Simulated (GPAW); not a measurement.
A run of GPAW 26.7.0:

The input run.py:

```python
import json
import numpy as np
from ase.dft.bandgap import bandgap
from ase.io import read, write
from gpaw import GPAW, PW
from gpaw.response.g0w0 import G0W0

atoms = read('POSCAR')

calc = GPAW(mode=PW(550),
            xc='RPBE',
            kpts={'size': (6, 6, 6), 'gamma': True},
            occupations={'name': 'fermi-dirac', 'width': 0.001},
            nbands=11,
            convergence={'density': 1e-06},
            maxiter=150,
            txt='gpaw.txt')
atoms.calc = calc
energy = atoms.get_potential_energy()
calc.write('gs.gpw')
write('result.traj', atoms)
print(f'Energy: {energy:.6f} eV')
print('Fermi level:', round(calc.get_fermi_level(), 4), 'eV')
print(f'Gap: {bandgap(calc)[0]:.4f} eV, direct: {bandgap(calc, direct=True)[0]:.4f} eV')

calc.diagonalize_full_hamiltonian(nbands=48)
calc.write('full.gpw', mode='all')

ibz = calc.get_ibz_k_points()
gap, vbm, cbm = bandgap(calc, output=None)
gap, direct, _ = bandgap(calc, direct=True, output=None)
gamma = int(np.abs(ibz).sum(1).argmin())
kpts = sorted({gamma, vbm[1], cbm[1], direct[1]})
gw = G0W0(calc='full.gpw',
          filename='gw',
          ecut=100,
          ecut_extrapolation=True,
          relbands=(-2, 2),
          kpts=kpts,
          integrate_gamma='WS',
          ppa=True)
gw.calculate()
results = {mode: {key: np.asarray(r[key]).tolist() for key in ['f', 'eps', 'vxc', 'exx', 'sigma', 'Z', 'qp', 'sigma_eskn']}
           for mode, r in gw.all_results.items()}
json.dump({'kpts': ibz[kpts].tolist(), 'results': results}, open('gw.json', 'w'))
for mode, r in results.items():
    f, qp = np.array(r['f']), np.array(r['qp'])
    print(mode, 'quasiparticle energies (eV):')
    print(qp.round(3))
    print(mode, 'gap:', round(qp[f < 0.5].min() - qp[f > 0.5].max(), 4), 'eV')
```

File POSCAR:

```
GaN
1.0
    0.0000000000      2.1352350000      2.1352350000
    2.1352350000      0.0000000000      2.1352350000
    2.1352350000      2.1352350000      0.0000000000
Ga N
1 1
Direct
    0.0000000000      0.0000000000      0.0000000000
    0.5000000000      0.5000000000      0.5000000000
```

Potentials or basis: the program's PAW data sets (release 1.2.1) made for this functional, pw.

The run is started by

```bash
$ OMP_NUM_THREADS=1 python run.py
```

Hardware: 1 thread of Arm Neoverse V2, on a shared host.

Estimate the wall time of this run.

It took 110 s on 1 thread of Arm Neoverse V2 (shared host), peak memory 0.32 GiB. Counts: scf iterations 11, plane waves 588, bands 11, k points 16.
